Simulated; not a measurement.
# CH6Cl2InN: single points with varied inputs

How do the results and run time of CH6Cl2InN respond when the settings are drawn wide?

The runs use an electronic-structure code, Gaussian basis; the settings change from run to run.

**1. The molecule**

The geometry comes from an earlier relaxation with PBE0-D4 in a triple-zeta def2 set; it is a stationary point, not always the lowest conformer. In takes a core potential in def2 sets; no spin-orbit term is included.

SMILES `[CH3][In-]([NH3+])([Cl])[Cl]`, 11 atoms, charge 0, spin multiplicity 1.

Atoms are counted from 1 here; the program's logs count them from 0.

Bond lengths: C1–In2 2.135 Å, C1–H6 1.089 Å, C1–H7 1.091 Å, C1–H8 1.089 Å, In2–N3 2.325 Å, In2–Cl4 2.367 Å, In2–Cl5 2.367 Å, N3–H9 1.016 Å, N3–H10 1.016 Å, N3–H11 1.013 Å. Angles: In2–C1–H6 109.5°, In2–C1–H7 110.0°, In2–C1–H8 109.5°, H6–C1–H7 109.1°, H6–C1–H8 109.7°, H7–C1–H8 109.1°, C1–In2–N3 112.4°, C1–In2–Cl4 121.4°, C1–In2–Cl5 121.4°, N3–In2–Cl4 90.5°, N3–In2–Cl5 90.5°, Cl4–In2–Cl5 110.9°, In2–N3–H9 105.3°, In2–N3–H10 105.4°, In2–N3–H11 119.7°, H9–N3–H10 108.3°, H9–N3–H11 108.8°, H10–N3–H11 108.8°.

**2. revPBE0/def2-SVPD**

This run has D3(BJ) dispersion.

The input, in.yaml:

```yaml
crystal:
  periodic: [false, false, false]
  atoms:
    - {symbol: C, position_ang: [-1.835944, 0.238906, 0.763188]}
    - {symbol: In, position_ang: [-0.139014, 0.647303, -0.465977]}
    - {symbol: N, position_ang: [1.593330, -0.862955, -0.113881]}
    - {symbol: Cl, position_ang: [-0.140045, 0.138635, -2.777496]}
    - {symbol: Cl, position_ang: [1.315044, 2.455746, -0.000202]}
    - {symbol: H, position_ang: [-2.707669, 0.067700, 0.132821]}
    - {symbol: H, position_ang: [-1.653935, -0.650111, 1.368151]}
    - {symbol: H, position_ang: [-2.020367, 1.086741, 1.421759]}
    - {symbol: H, position_ang: [1.780980, -1.273073, -1.023845]}
    - {symbol: H, position_ang: [2.393688, -0.297660, 0.153098]}
    - {symbol: H, position_ang: [1.479333, -1.608232, 0.562984]}
basis:
  gaussian: {orbitals: def2-SVPD}
hamiltonian: {xc: {name: revPBE0}, dispersion: d3bj}
output: {forces: true}
```

Run with:

```bash
> dft run in.yaml --threads 4 --pin off --events-out ev --progress --plain --max-ram 11315MiB
```

The program printed, cut to the lines that bear on the results:

```text
Functional definition: revPBE0
  name "revPBE0"
  cite "Zhang & Yang, Phys. Rev. Lett. 80, 890 (1998) doi:10.1103/PhysRevLett.80.890"
  cite "Adamo & Barone, J. Chem. Phys. 110, 6158 (1999) doi:10.1063/1.478522"
  cite "Perdew, Burke & Ernzerhof, Phys. Rev. Lett. 77, 3865 (1996) doi:10.1103/PhysRevLett.77.3865"
[...]
1786 factors; integrals over basis functions are off by at most 1.1e-3 eV
[...]
mean field -32834.68175308 eV, -1206.6522982791 hartree, gradient 8.1e-5 eV, S^2 0.000000; 0 other end points of the search recorded, 0 dependent functions left out
[...]
reference -32834.68180809 eV, -1206.6523003005 hartree; 37, 37 occupied and 137, 137 virtual orbitals, 1786 factors
Total energy: -32835.22694557 eV, -1206.6723337336 hartree
Atom 0 at    -1.835944     0.238906     0.763188 Å, force     0.128497     0.025703    -0.088256 eV/Å
Atom 1 at    -0.139014     0.647303    -0.465977 Å, force    -0.288523    -0.148623     0.275218 eV/Å
Atom 2 at     1.593330    -0.862955    -0.113881 Å, force    -0.071572     0.056003    -0.009274 eV/Å
Atom 3 at    -0.140045     0.138635    -2.777496 Å, force     0.012923    -0.119469    -0.487418 eV/Å
Atom 4 at     1.315044     2.455746    -0.000202 Å, force     0.321536     0.371967     0.101477 eV/Å
Atom 5 at    -2.707669     0.067700     0.132821 Å, force    -0.250113    -0.050509    -0.158178 eV/Å
Atom 6 at    -1.653935    -0.650111     1.368151 Å, force     0.036011    -0.236615     0.167141 eV/Å
Atom 7 at    -2.020367     1.086741     1.421759 Å, force    -0.064180     0.223721     0.188909 eV/Å
Atom 8 at     1.780980    -1.273073    -1.023845 Å, force     0.050696    -0.073119    -0.134550 eV/Å
Atom 9 at     2.393688    -0.297660     0.153098 Å, force     0.140445     0.070049     0.037834 eV/Å
Atom 10 at     1.479333    -1.608232     0.562984 Å, force    -0.015721    -0.119107     0.107096 eV/Å
Dipole moment:     0.218200    -0.994315     0.715165 e Å
```

It took 3.6 s on 4 threads of Arm Neoverse V2, shared host; peak memory 0.58 GiB.

Largest force 0.502 eV/Å, dipole 5.98 D.

**3. r2SCANh/def2-TZVPP**

This run has density fitting with def2-universal-jkfit, D3(BJ) dispersion.

Changes to in.yaml since step 2:

```diff
@@ -15,4 +15,4 @@
 basis:
-  gaussian: {orbitals: def2-SVPD}
-hamiltonian: {xc: {name: revPBE0}, dispersion: d3bj}
+  gaussian: {orbitals: def2-TZVPP, fitting: {mean_field: def2-universal-jkfit}}
+hamiltonian: {xc: {name: r2SCANh}, dispersion: d3bj}
 output: {forces: true}
```

The command is unchanged.

The program printed, cut to the lines that bear on the results:

```text
Warning: the engine holds no damping parameters fitted to this dispersion correction and functional, so the run takes those fitted to r2scanh beside the three-body term, which d3bj leaves out (hamiltonian.dispersion, under Limitations)
Functional definition: r2SCANh
  name "r2SCANh"
  cite "Bursch, Neugebauer, Ehlert & Grimme, J. Chem. Phys. 156, 134105 (2022) doi:10.1063/5.0086040"
  cite "Furness, Kaplan, Ning, Perdew & Sun, J. Phys. Chem. Lett. 11, 8208 (2020) doi:10.1021/acs.jpclett.0c02405"
  cite "Furness, Kaplan, Ning, Perdew & Sun, J. Phys. Chem. Lett. 11, 9248 (2020) doi:10.1021/acs.jpclett.0c03077"
  parent r2scan
[...]
734 factors; integrals over basis functions are off by at most 1.4e0 eV
[...]
mean field -32848.37647696 eV, -1207.1555700989 hartree, gradient 5.3e-5 eV, S^2 0.000000; 0 other end points of the search recorded, 0 dependent functions left out
[...]
reference -32848.37649471 eV, -1207.1555707512 hartree; 37, 37 occupied and 243, 243 virtual orbitals, 734 factors
[...]
Atom 0 at    -1.835944     0.238906     0.763188 Å, force    -0.065321    -0.009324     0.042449 eV/Å
Atom 1 at    -0.139014     0.647303    -0.465977 Å, force     0.009262    -0.022391     0.013971 eV/Å
Atom 2 at     1.593330    -0.862955    -0.113881 Å, force     0.025889    -0.012621    -0.003205 eV/Å
Atom 3 at    -0.140045     0.138635    -2.777496 Å, force    -0.000733     0.001122    -0.003799 eV/Å
Atom 4 at     1.315044     2.455746    -0.000202 Å, force     0.000912     0.003723    -0.000563 eV/Å
Atom 5 at    -2.707669     0.067700     0.132821 Å, force     0.073294     0.014206     0.053177 eV/Å
Atom 6 at    -1.653935    -0.650111     1.368151 Å, force    -0.013074     0.070159    -0.048812 eV/Å
Atom 7 at    -2.020367     1.086741     1.421759 Å, force     0.015943    -0.071838    -0.055314 eV/Å
Atom 8 at     1.780980    -1.273073    -1.023845 Å, force    -0.006459     0.031485     0.096339 eV/Å
Atom 9 at     2.393688    -0.297660     0.153098 Å, force    -0.069798    -0.069223    -0.025341 eV/Å
Atom 10 at     1.479333    -1.608232     0.562984 Å, force     0.030084     0.064703    -0.068903 eV/Å
Dipole moment:     0.229256    -0.994461     0.709472 e Å
```

It took 5.5 s on 4 threads of Arm Neoverse V2, shared host; peak memory 0.55 GiB.

Largest force 0.102 eV/Å, dipole 5.97 D.

**4. RPBE/ANO-RCC-VTZP**

Set apart from the defaults: charge -1, multiplicity 2, D3(BJ) with three-body dispersion.

Changes to in.yaml since step 3:

```diff
@@ -15,4 +15,5 @@
 basis:
-  gaussian: {orbitals: def2-TZVPP, fitting: {mean_field: def2-universal-jkfit}}
-hamiltonian: {xc: {name: r2SCANh}, dispersion: d3bj}
-output: {forces: true}
+  gaussian: {orbitals: ANO-RCC-VTZP}
+total_charge: -1
+magnetization: {spin_polarized: true, initial_magnetization: 1}
+hamiltonian: {xc: {name: RPBE}, dispersion: d3bjatm}
```

Same command.

The program printed:

```text
Functional definition: RPBE
  name "RPBE"
  cite "Hammer, Hansen & Nørskov, Phys. Rev. B 59, 7413 (1999) doi:10.1103/PhysRevB.59.7413"
  cite "Perdew, Burke & Ernzerhof, Phys. Rev. Lett. 77, 3865 (1996) doi:10.1103/PhysRevLett.77.3865"
  parameter kappa = 0.804
  parameter beta = 0.06672455060314922
  exchange = rpbe_x(kappa = kappa, mu = beta*pi^2/3)
  correlation = pbe_c(beta = beta)
2078 factors; their error is unknown
mean field evaluation 1: about -187767.1086 eV, gradient 5.3e1 eV
mean field evaluation 2: about -187731.8836 eV, gradient 9.1e1 eV
mean field evaluation 4: about -187779.0575 eV, gradient 1.0e1 eV
mean field evaluation 8: about -187779.5291 eV, gradient 1.3e-1 eV
mean field evaluation 16: about -187779.4861 eV, gradient 2.9e-3 eV
mean field -187779.48614470 eV, -6900.7688343106 hartree, gradient 8.9e-5 eV, S^2 0.750192; 2 other end points of the search recorded, 0 dependent functions left out
reference -187779.48620716 eV, -6900.7688366058 hartree; 52, 51 occupied and 228, 229 virtual orbitals, 2078 factors
Total energy: -187781.24060583 eV, -6900.8333095678 hartree
Relativity: scalar
```

Wall time 16 s (4 threads of Arm Neoverse V2, shared host); peak memory 1.1 GiB.

⟨S²⟩ 0.750.

**5. HSE06/STO-3G**

This run has D3(BJ) with three-body dispersion, relativity set to scalar, the search for lower states set to light.

Changes to in.yaml since step 4:

```diff
@@ -15,5 +15,5 @@
 basis:
-  gaussian: {orbitals: ANO-RCC-VTZP}
-total_charge: -1
-magnetization: {spin_polarized: true, initial_magnetization: 1}
-hamiltonian: {xc: {name: RPBE}, dispersion: d3bjatm}
+  gaussian: {orbitals: STO-3G}
+hamiltonian: {xc: {name: HSE06}, dispersion: d3bjatm, pseudopotentials: {relativity: scalar}}
+scf: {lower_state_search: light}
+output: {forces: true}
```

Same command.

The program printed, cut to the lines that bear on the results:

```text
Functional definition: HSE06
  name "HSE06"
  cite "Heyd, Scuseria & Ernzerhof, J. Chem. Phys. 118, 8207 (2003) doi:10.1063/1.1564060"
  cite "Krukau, Vydrov, Izmaylov & Scuseria, J. Chem. Phys. 125, 224106 (2006) doi:10.1063/1.2404663"
  cite "Heyd & Scuseria, J. Chem. Phys. 120, 7274 (2004) doi:10.1063/1.1668634"
  cite "Ernzerhof & Perdew, J. Chem. Phys. 109, 3313 (1998) doi:10.1063/1.476928"
  cite "Perdew, Burke & Ernzerhof, Phys. Rev. Lett. 77, 3865 (1996) doi:10.1103/PhysRevLett.77.3865"
  parent pbe
[...]
  # The whole range is PBE's own exchange, as in plane waves. The composition of these papers is wPBEh.
[...]
782 factors; integrals over basis functions are off by at most 6.8e-5 eV
93 factors; integrals over basis functions are off by at most 1.9e-7 eV
[...]
Atom 1 at    -0.139014     0.647303    -0.465977 Å, force    -0.172044    -0.255968     0.303131 eV/Å
Atom 2 at     1.593330    -0.862955    -0.113881 Å, force    -2.312439     1.899191    -0.373139 eV/Å
Atom 3 at    -0.140045     0.138635    -2.777496 Å, force     0.089513     0.185231     0.994452 eV/Å
Atom 4 at     1.315044     2.455746    -0.000202 Å, force    -0.546882    -0.827637    -0.219054 eV/Å
Atom 5 at    -2.707669     0.067700     0.132821 Å, force    -0.240214    -0.026364     0.103222 eV/Å
Atom 6 at    -1.653935    -0.650111     1.368151 Å, force    -0.162841    -0.078740     0.151586 eV/Å
Atom 7 at    -2.020367     1.086741     1.421759 Å, force    -0.215064     0.010409     0.153475 eV/Å
Atom 8 at     1.780980    -1.273073    -1.023845 Å, force     0.463314    -0.742617    -1.381893 eV/Å
Atom 9 at     2.393688    -0.297660     0.153098 Å, force     1.397099     0.745021     0.412038 eV/Å
Atom 10 at     1.479333    -1.608232     0.562984 Å, force    -0.165794    -1.248948     1.121902 eV/Å
Dipole moment:     0.433882    -1.161487     0.741647 e Å
```

It took 1.2 s on 4 threads of Arm Neoverse V2, shared host.

Largest force 3.016 eV/Å, dipole 6.94 D.

**6. RPBE/def2-SVPD**

Changes to in.yaml since step 5:

```diff
@@ -15,5 +15,3 @@
 basis:
-  gaussian: {orbitals: STO-3G}
-hamiltonian: {xc: {name: HSE06}, dispersion: d3bjatm, pseudopotentials: {relativity: scalar}}
-scf: {lower_state_search: light}
-output: {forces: true}
+  gaussian: {orbitals: def2-SVPD}
+hamiltonian: {xc: {name: RPBE}}
```

Launched as before.

The program printed:

```text
Functional definition: RPBE
  name "RPBE"
  cite "Hammer, Hansen & Nørskov, Phys. Rev. B 59, 7413 (1999) doi:10.1103/PhysRevB.59.7413"
  cite "Perdew, Burke & Ernzerhof, Phys. Rev. Lett. 77, 3865 (1996) doi:10.1103/PhysRevLett.77.3865"
  parameter kappa = 0.804
  parameter beta = 0.06672455060314922
  exchange = rpbe_x(kappa = kappa, mu = beta*pi^2/3)
  correlation = pbe_c(beta = beta)
1633 factors; their error is unknown
mean field evaluation 1: about -32824.0762 eV, gradient 7.8e1 eV
mean field evaluation 2: about -32798.7300 eV, gradient 1.2e2 eV
mean field evaluation 4: about -32837.6617 eV, gradient 9.3e0 eV
mean field evaluation 8: about -32837.8979 eV, gradient 1.4e-1 eV
mean field evaluation 16: about -32837.8456 eV, gradient 1.1e-4 eV
mean field -32837.84562494 eV, -1206.7685684252 hartree, gradient 3.4e-5 eV, S^2 0.000000; 0 other end points of the search recorded, 0 dependent functions left out
reference -32837.84568208 eV, -1206.7685705254 hartree; 37, 37 occupied and 137, 137 virtual orbitals, 1633 factors
Total energy: -32837.84568208 eV, -1206.7685705254 hartree
```

Wall time 1.8 s (4 threads of Arm Neoverse V2, shared host); peak memory 0.26 GiB.

[end of part 1 of 2]
